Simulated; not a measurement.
# C2H3F2GaSi: a short trajectory

What does C2H3F2GaSi do in its first 10 fs at constant energy, with the temperature set to 1000 K?

Computed with an electronic-structure code, Gaussian basis. Level: r2SCAN/6-31G*.

## Step 1: Structure used throughout

An earlier PBE0-D4 in a triple-zeta def2 set relaxation fixed the geometry.

SMILES `C#C[Si](F)(F)[GaH2]`, 9 atoms, charge 0, spin multiplicity 1.

Atoms are counted from 1 here; the program's logs count them from 0.

Bond lengths: C1–C2 1.207 Å, C1–H7 1.067 Å, C2–Si3 1.820 Å, Si3–F4 1.593 Å, Si3–F5 1.593 Å, Si3–Ga6 2.419 Å, Ga6–H8 1.567 Å, Ga6–H9 1.567 Å. Angles: C2–C1–H7 178.9°, C1–C2–Si3 172.7°, C2–Si3–F4 107.8°, C2–Si3–F5 107.8°, C2–Si3–Ga6 110.8°, F4–Si3–F5 105.7°, F4–Si3–Ga6 112.3°, F5–Si3–Ga6 112.3°, Si3–Ga6–H8 120.0°, Si3–Ga6–H9 119.8°, H8–Ga6–H9 120.2°.

## Step 2: The run

File in.yaml:

```yaml
crystal:
  periodic: [false, false, false]
  atoms:
    - {symbol: C, position_ang: [1.331339, -2.155195, -0.327364]}
    - {symbol: C, position_ang: [0.942474, -1.032311, -0.539033]}
    - {symbol: Si, position_ang: [0.221224, 0.633056, -0.672694]}
    - {symbol: F, position_ang: [-0.433602, 0.764466, -2.119253]}
    - {symbol: F, position_ang: [1.417857, 1.684769, -0.643572]}
    - {symbol: Ga, position_ang: [-1.380701, 1.018349, 1.097827]}
    - {symbol: H, position_ang: [1.687092, -3.146129, -0.156685]}
    - {symbol: H, position_ang: [-2.885705, 0.633290, 0.888932]}
    - {symbol: H, position_ang: [-0.899979, 1.599716, 2.471852]}
basis:
  gaussian: {orbitals: "6-31G*"}
magnetization: {spin_polarized: true, initial_magnetization: 0}
hamiltonian: {xc: {name: r2SCAN}}
md: {timestep: 0.5 fs, n_steps: 20, ensemble: nve, temperature: 1000, initial_velocities: maxwell_boltzmann, seed: 922}
```

Launch:

```bash
> dft run in.yaml --threads 4 --pin off --events-out ev --progress --plain --max-ram 10444MiB
```

Output:

```text
Functional definition: r2SCAN
  name "r2SCAN"
  cite "Furness, Kaplan, Ning, Perdew & Sun, J. Phys. Chem. Lett. 11, 8208 (2020) doi:10.1021/acs.jpclett.0c02405"
  cite "Furness, Kaplan, Ning, Perdew & Sun, J. Phys. Chem. Lett. 11, 9248 (2020) doi:10.1021/acs.jpclett.0c03077"
  parent r2scan
  parameter k0 = 0.174
  parameter k1 = 0.065
  parameter a1 = 4.9479
  exchange = r2scan_x(k0 = k0, k1 = k1, a1 = a1)
  correlation = r2scan_c
1304 factors; their error is unknown
mean field evaluation 1: about -67794.8549 eV, gradient 4.0e1 eV
mean field evaluation 2: about -67781.5454 eV, gradient 6.6e1 eV
mean field evaluation 4: about -67800.2664 eV, gradient 9.7e0 eV
mean field evaluation 8: about -67800.6678 eV, gradient 1.4e-1 eV
mean field evaluation 16: about -67800.6678 eV, gradient 2.4e-5 eV
mean field -67800.66784347 eV, -2491.6285863044 hartree, gradient 2.4e-5 eV, S^2 0.000000; 0 other end points of the search recorded, 0 dependent functions left out
the calculation of the forces begins
reference -67800.66786428 eV, -2491.6285870690 hartree; 39, 39 occupied and 81, 81 virtual orbitals, 1304 factors
md step     0: t =     0.00 fs  T =  1000.0 K  F+E_penalty+E_count = -67800.66784347 eV  E_kin = 0.904820 eV  conserved = -67799.76302348 eV  (35 SCF iters)
these checks for a lower state are left out or cut short: starts, cluster_reference, orbital_swaps, neighbouring_geometries, increment
1304 factors; their error is unknown
mean field -67800.65856535 eV, -2491.6282453398 hartree, gradient 1.7e-5 eV, S^2 0.000000; 0 other end points of the search recorded, 0 dependent functions left out
the calculation of the forces begins
reference -67800.65858614 eV, -2491.6282461038 hartree; 39, 39 occupied and 81, 81 virtual orbitals, 1304 factors
md step     1: t =     0.50 fs  T =   989.9 K  F+E_penalty+E_count = -67800.65856535 eV  E_kin = 0.895714 eV  conserved = -67799.76285109 eV  (39 SCF iters)
these checks for a lower state are left out or cut short: starts, cluster_reference, orbital_swaps, neighbouring_geometries, increment
1304 factors; their error is unknown
mean field -67800.63784766 eV, -2491.6274839784 hartree, gradient 1.8e-5 eV, S^2 0.000000; 0 other end points of the search recorded, 0 dependent functions left out
the calculation of the forces begins
reference -67800.63786843 eV, -2491.6274847420 hartree; 39, 39 occupied and 81, 81 virtual orbitals, 1304 factors
md step     2: t =     1.00 fs  T =   967.4 K  F+E_penalty+E_count = -67800.63784766 eV  E_kin = 0.875332 eV  conserved = -67799.76251543 eV  (39 SCF iters)
these checks for a lower state are left out or cut short: starts, cluster_reference, orbital_swaps, neighbouring_geometries, increment
1304 factors; their error is unknown
mean field evaluation 32: about -67800.6735 eV, gradient 3.0e-3 eV
mean field -67800.61087486 eV, -2491.6264927464 hartree, gradient 1.8e-5 eV, S^2 0.000000; 0 other end points of the search recorded, 0 dependent functions left out
the calculation of the forces begins
reference -67800.61089562 eV, -2491.6264935095 hartree; 39, 39 occupied and 81, 81 virtual orbitals, 1304 factors
md step     3: t =     1.50 fs  T =   938.0 K  F+E_penalty+E_count = -67800.61087486 eV  E_kin = 0.848730 eV  conserved = -67799.76214454 eV  (39 SCF iters)
these checks for a lower state are left out or cut short: starts, cluster_reference, orbital_swaps, neighbouring_geometries, increment
1304 factors; their error is unknown
mean field -67800.58348940 eV, -2491.6254863494 hartree, gradient 1.8e-5 eV, S^2 0.000000; 0 other end points of the search recorded, 0 dependent functions left out
the calculation of the forces begins
reference -67800.58351015 eV, -2491.6254871120 hartree; 39, 39 occupied and 81, 81 virtual orbitals, 1304 factors
md step     4: t =     2.00 fs  T =   908.1 K  F+E_penalty+E_count = -67800.58348940 eV  E_kin = 0.821647 eV  conserved = -67799.76184284 eV  (39 SCF iters)
these checks for a lower state are left out or cut short: starts, cluster_reference, orbital_swaps, neighbouring_geometries, increment
1304 factors; their error is unknown
mean field -67800.56050531 eV, -2491.6246416997 hartree, gradient 1.9e-5 eV, S^2 0.000000; 0 other end points of the search recorded, 0 dependent functions left out
the calculation of the forces begins
reference -67800.56052605 eV, -2491.6246424617 hartree; 39, 39 occupied and 81, 81 virtual orbitals, 1304 factors
md step     5: t =     2.50 fs  T =   882.9 K  F+E_penalty+E_count = -67800.56050531 eV  E_kin = 0.798829 eV  conserved = -67799.76167610 eV  (39 SCF iters)
these checks for a lower state are left out or cut short: starts, cluster_reference, orbital_swaps, neighbouring_geometries, increment
1304 factors; their error is unknown
mean field -67800.54461753 eV, -2491.6240578345 hartree, gradient 1.9e-5 eV, S^2 0.000000; 0 other end points of the search recorded, 0 dependent functions left out
the calculation of the forces begins
reference -67800.54463825 eV, -2491.6240585959 hartree; 39, 39 occupied and 81, 81 virtual orbitals, 1304 factors
md step     6: t =     3.00 fs  T =   865.3 K  F+E_penalty+E_count = -67800.54461753 eV  E_kin = 0.782946 eV  conserved = -67799.76167171 eV  (39 SCF iters)
these checks for a lower state are left out or cut short: starts, cluster_reference, orbital_swaps, neighbouring_geometries, increment
1304 factors; their error is unknown
mean field evaluation 64: about -67800.5359 eV, gradient 1.8e-5 eV
mean field -67800.53594094 eV, -2491.6237389758 hartree, gradient 1.8e-5 eV, S^2 0.000000; 0 other end points of the search recorded, 0 dependent functions left out
the calculation of the forces begins
reference -67800.53596164 eV, -2491.6237397365 hartree; 39, 39 occupied and 81, 81 virtual orbitals, 1304 factors
md step     7: t =     3.50 fs  T =   855.6 K  F+E_penalty+E_count = -67800.53594094 eV  E_kin = 0.774119 eV  conserved = -67799.76182160 eV  (39 SCF iters)
these checks for a lower state are left out or cut short: starts, cluster_reference, orbital_swaps, neighbouring_geometries, increment
1304 factors; their error is unknown
mean field -67800.53215894 eV, -2491.6235999898 hartree, gradient 1.8e-5 eV, S^2 0.000000; 0 other end points of the search recorded, 0 dependent functions left out
the calculation of the forces begins
reference -67800.53217962 eV, -2491.6236007497 hartree; 39, 39 occupied and 81, 81 virtual orbitals, 1304 factors
md step     8: t =     4.00 fs  T =   851.1 K  F+E_penalty+E_count = -67800.53215894 eV  E_kin = 0.770080 eV  conserved = -67799.76207897 eV  (39 SCF iters)
these checks for a lower state are left out or cut short: starts, cluster_reference, orbital_swaps, neighbouring_geometries, increment
1304 factors; their error is unknown
mean field -67800.52930205 eV, -2491.6234950011 hartree, gradient 1.8e-5 eV, S^2 0.000000; 0 other end points of the search recorded, 0 dependent functions left out
the calculation of the forces begins
reference -67800.52932271 eV, -2491.6234957602 hartree; 39, 39 occupied and 81, 81 virtual orbitals, 1304 factors
md step     9: t =     4.50 fs  T =   847.6 K  F+E_penalty+E_count = -67800.52930205 eV  E_kin = 0.766943 eV  conserved = -67799.76235891 eV  (39 SCF iters)
these checks for a lower state are left out or cut short: starts, cluster_reference, orbital_swaps, neighbouring_geometries, increment
1304 factors; their error is unknown
mean field -67800.52312113 eV, -2491.6232678564 hartree, gradient 1.8e-5 eV, S^2 0.000000; 0 other end points of the search recorded, 0 dependent functions left out
the calculation of the forces begins
reference -67800.52314176 eV, -2491.6232686147 hartree; 39, 39 occupied and 81, 81 virtual orbitals, 1304 factors
md step    10: t =     5.00 fs  T =   840.6 K  F+E_penalty+E_count = -67800.52312113 eV  E_kin = 0.760569 eV  conserved = -67799.76255207 eV  (39 SCF iters)
these checks for a lower state are left out or cut short: starts, cluster_reference, orbital_swaps, neighbouring_geometries, increment
1304 factors; their error is unknown
mean field -67800.51079943 eV, -2491.6228150423 hartree, gradient 1.7e-5 eV, S^2 0.000000; 0 other end points of the search recorded, 0 dependent functions left out
the calculation of the forces begins
reference -67800.51082004 eV, -2491.6228157997 hartree; 39, 39 occupied and 81, 81 virtual orbitals, 1304 factors
md step    11: t =     5.50 fs  T =   826.9 K  F+E_penalty+E_count = -67800.51079943 eV  E_kin = 0.748239 eV  conserved = -67799.76256056 eV  (39 SCF iters)
these checks for a lower state are left out or cut short: starts, cluster_reference, orbital_swaps, neighbouring_geometries, increment
1304 factors; their error is unknown
mean field evaluation 96: about -67800.4924 eV, gradient 1.2e-1 eV
mean field -67800.49240147 eV, -2491.6221389296 hartree, gradient 1.7e-5 eV, S^2 0.000000; 0 other end points of the search recorded, 0 dependent functions left out
the calculation of the forces begins
reference -67800.49242206 eV, -2491.6221396862 hartree; 39, 39 occupied and 81, 81 virtual orbitals, 1304 factors
md step    12: t =     6.00 fs  T =   806.8 K  F+E_penalty+E_count = -67800.49240147 eV  E_kin = 0.730042 eV  conserved = -67799.76235945 eV  (40 SCF iters)
these checks for a lower state are left out or cut short: starts, cluster_reference, orbital_swaps, neighbouring_geometries, increment
1304 factors; their error is unknown
mean field -67800.47116861 eV, -2491.6213586364 hartree, gradient 1.7e-5 eV, S^2 0.000000; 0 other end points of the search recorded, 0 dependent functions left out
the calculation of the forces begins
reference -67800.47118918 eV, -2491.6213593922 hartree; 39, 39 occupied and 81, 81 virtual orbitals, 1304 factors
md step    13: t =     6.50 fs  T =   783.7 K  F+E_penalty+E_count = -67800.47116861 eV  E_kin = 0.709130 eV  conserved = -67799.76203853 eV  (40 SCF iters)
these checks for a lower state are left out or cut short: starts, cluster_reference, orbital_swaps, neighbouring_geometries, increment
1304 factors; their error is unknown
mean field -67800.45206342 eV, -2491.6206565336 hartree, gradient 1.7e-5 eV, S^2 0.000000; 0 other end points of the search recorded, 0 dependent functions left out
the calculation of the forces begins
reference -67800.45208396 eV, -2491.6206572887 hartree; 39, 39 occupied and 81, 81 virtual orbitals, 1304 factors
md step    14: t =     7.00 fs  T =   762.9 K  F+E_penalty+E_count = -67800.45206342 eV  E_kin = 0.690283 eV  conserved = -67799.76178040 eV  (40 SCF iters)
these checks for a lower state are left out or cut short: starts, cluster_reference, orbital_swaps, neighbouring_geometries, increment
1304 factors; their error is unknown
mean field -67800.43899866 eV, -2491.6201764125 hartree, gradient 1.7e-5 eV, S^2 0.000000; 0 other end points of the search recorded, 0 dependent functions left out
the calculation of the forces begins
reference -67800.43901919 eV, -2491.6201771670 hartree; 39, 39 occupied and 81, 81 virtual orbitals, 1304 factors
md step    15: t =     7.50 fs  T =   748.5 K  F+E_penalty+E_count = -67800.43899866 eV  E_kin = 0.677251 eV  conserved = -67799.76174736 eV  (40 SCF iters)
these checks for a lower state are left out or cut short: starts, cluster_reference, orbital_swaps, neighbouring_geometries, increment
1304 factors; their error is unknown
mean field evaluation 128: about -67800.4324 eV, gradient 1.7e-5 eV
mean field -67800.43241307 eV, -2491.6199343967 hartree, gradient 1.7e-5 eV, S^2 0.000000; 0 other end points of the search recorded, 0 dependent functions left out
the calculation of the forces begins
reference -67800.43243359 eV, -2491.6199351507 hartree; 39, 39 occupied and 81, 81 virtual orbitals, 1304 factors
md step    16: t =     8.00 fs  T =   741.0 K  F+E_penalty+E_count = -67800.43241307 eV  E_kin = 0.670449 eV  conserved = -67799.76196384 eV  (39 SCF iters)
these checks for a lower state are left out or cut short: starts, cluster_reference, orbital_swaps, neighbouring_geometries, increment
1304 factors; their error is unknown
mean field -67800.42891034 eV, -2491.6198056738 hartree, gradient 1.7e-5 eV, S^2 0.000000; 0 other end points of the search recorded, 0 dependent functions left out
the calculation of the forces begins
reference -67800.42893085 eV, -2491.6198064274 hartree; 39, 39 occupied and 81, 81 virtual orbitals, 1304 factors
1304 factors; their error is unknown
mean field -67800.42891034 eV, -2491.6198056738 hartree, gradient 1.7e-5 eV, S^2 0.000000; 1 other end points of the search recorded, 0 dependent functions left out
the calculation of the forces begins
reference -67800.42893085 eV, -2491.6198064274 hartree; 39, 39 occupied and 81, 81 virtual orbitals, 1304 factors
md step    17: t =     8.50 fs  T =   736.7 K  F+E_penalty+E_count = -67800.42891034 eV  E_kin = 0.666612 eV  conserved = -67799.76229854 eV  (38 SCF iters)
these checks for a lower state are left out or cut short: starts, cluster_reference, orbital_swaps, neighbouring_geometries, increment
1304 factors; their error is unknown
mean field evaluation 160: about -67800.4232 eV, gradient 2.9e-4 eV
mean field -67800.42321423 eV, -2491.6195963454 hartree, gradient 1.8e-5 eV, S^2 0.000000; 0 other end points of the search recorded, 0 dependent functions left out
the calculation of the forces begins
reference -67800.42323473 eV, -2491.6195970987 hartree; 39, 39 occupied and 81, 81 virtual orbitals, 1304 factors
md step    18: t =     9.00 fs  T =   730.1 K  F+E_penalty+E_count = -67800.42321423 eV  E_kin = 0.660649 eV  conserved = -67799.76256495 eV  (40 SCF iters)
these checks for a lower state are left out or cut short: starts, cluster_reference, orbital_swaps, neighbouring_geometries, increment
1304 factors; their error is unknown
mean field -67800.41100173 eV, -2491.6191475444 hartree, gradient 1.8e-5 eV, S^2 0.000000; 0 other end points of the search recorded, 0 dependent functions left out
the calculation of the forces begins
reference -67800.41102222 eV, -2491.6191482974 hartree; 39, 39 occupied and 81, 81 virtual orbitals, 1304 factors
md step    19: t =     9.50 fs  T =   716.6 K  F+E_penalty+E_count = -67800.41100173 eV  E_kin = 0.648363 eV  conserved = -67799.76263885 eV  (39 SCF iters)
these checks for a lower state are left out or cut short: starts, cluster_reference, orbital_swaps, neighbouring_geometries, increment
1304 factors; their error is unknown
mean field -67800.39085992 eV, -2491.6184073467 hartree, gradient 1.8e-5 eV, S^2 0.000000; 0 other end points of the search recorded, 0 dependent functions left out
the calculation of the forces begins
reference -67800.39088041 eV, -2491.6184080994 hartree; 39, 39 occupied and 81, 81 virtual orbitals, 1304 factors
1304 factors; their error is unknown
mean field evaluation 192: about -67800.3909 eV, gradient 1.0e-3 eV
mean field -67800.39085992 eV, -2491.6184073467 hartree, gradient 1.8e-5 eV, S^2 0.000000; 1 other end points of the search recorded, 0 dependent functions left out
the calculation of the forces begins
reference -67800.39088041 eV, -2491.6184080994 hartree; 39, 39 occupied and 81, 81 virtual orbitals, 1304 factors
md step    20: t =    10.00 fs  T =   694.4 K  F+E_penalty+E_count = -67800.39085992 eV  E_kin = 0.628352 eV  conserved = -67799.76250799 eV  (40 SCF iters)
Total energy: -67800.39088041 eV, -2491.6184080994 hartree
Atom 0 at     1.349112    -2.126100    -0.175562 Å, force     0.410385     0.390195    -0.869899 eV/Å
Atom 1 at     1.017187    -1.027060    -0.630288 Å, force    -0.275538    -1.395480     0.868463 eV/Å
Atom 2 at     0.195384     0.581033    -0.655470 Å, force    -1.123210    -0.082920    -1.737348 eV/Å
Atom 3 at    -0.447304     0.919045    -2.137457 Å, force     0.006568    -0.663636     1.032193 eV/Å
Atom 4 at     1.387219     1.594891    -0.685406 Å, force     1.485432     1.415489     0.469457 eV/Å
Atom 5 at    -1.375582     1.013061     1.097275 Å, force    -0.861895    -0.177280    -0.394432 eV/Å
Atom 6 at     1.850326    -3.079352    -0.040947 Å, force    -0.389365     0.398848     0.172017 eV/Å
Atom 7 at    -2.951687     0.762904     0.756606 Å, force     0.741554     0.095323     0.270853 eV/Å
Atom 8 at    -0.897726     1.589890     2.456886 Å, force     0.006070     0.019462     0.188696 eV/Å
Dipole moment:    -0.057511    -0.383313     0.455730 e Å
```

Run time: 66 s. Hardware: 4 threads of Intel Xeon Platinum 8488C, shared host.

## Step 3: Frames and traces

Step by step, with energies from the first frame:

```
time (fs)  T (K)  potential (meV)  conserved (meV)  Ga6–H8 (Å)
      0.0   1000              0.0             0.00       1.567
      0.5    990              9.3             0.17       1.551
      1.0    967             30.0             0.51       1.535
      1.5    938             57.0             0.88       1.520
      2.0    908             84.4             1.18       1.508
      2.5    883            107.3             1.35       1.497
      3.0    865            123.2             1.35       1.490
      3.5    856            131.9             1.20       1.485
      4.0    851            135.7             0.94       1.484
      4.5    848            138.5             0.66       1.486
      5.0    841            144.7             0.47       1.492
      5.5    827            157.0             0.46       1.501
      6.0    807            175.4             0.66       1.512
      6.5    784            196.7             0.98       1.525
      7.0    763            215.8             1.24       1.540
      7.5    748            228.8             1.28       1.556
      8.0    741            235.4             1.06       1.573
      8.5    737            238.9             0.72       1.589
      9.0    730            244.6             0.46       1.604
      9.5    717            256.8             0.38       1.619
     10.0    694            277.0             0.52       1.632
```

Positions (Å) and forces (eV/Å) at 10.0 fs:

```xyz
9

C     1.349   -2.126   -0.176    0.410    0.390   -0.870
C     1.017   -1.027   -0.630   -0.276   -1.395    0.868
Si    0.195    0.581   -0.655   -1.123   -0.083   -1.737
F    -0.447    0.919   -2.137    0.007   -0.664    1.032
F     1.387    1.595   -0.685    1.485    1.415    0.469
Ga   -1.376    1.013    1.097   -0.862   -0.177   -0.394
H     1.850   -3.079   -0.041   -0.389    0.399    0.172
H    -2.952    0.763    0.757    0.742    0.095    0.271
H    -0.898    1.590    2.457    0.006    0.019    0.189
```

## Step 4: Summary of results

```
                              quantity                          value
                                length             20 steps of 0.5 fs
     temperature, first and last frame                    1000, 694 K
              temperature, second half  mean 763 K, from 694 to 841 K
                swing of the potential                        277 meV
largest change of the conserved energy                       1.35 meV
                       range of Ga6–H8               1.484 to 1.632 Å
```

In words: The conserved energy moves by 1.35 meV, 0.5 % of the potential's swing, so the step is short enough for this stretch. Ga6–H8 swings most, by 0.15 Å; no bond breaks. A run of 10 fs gives no averages.
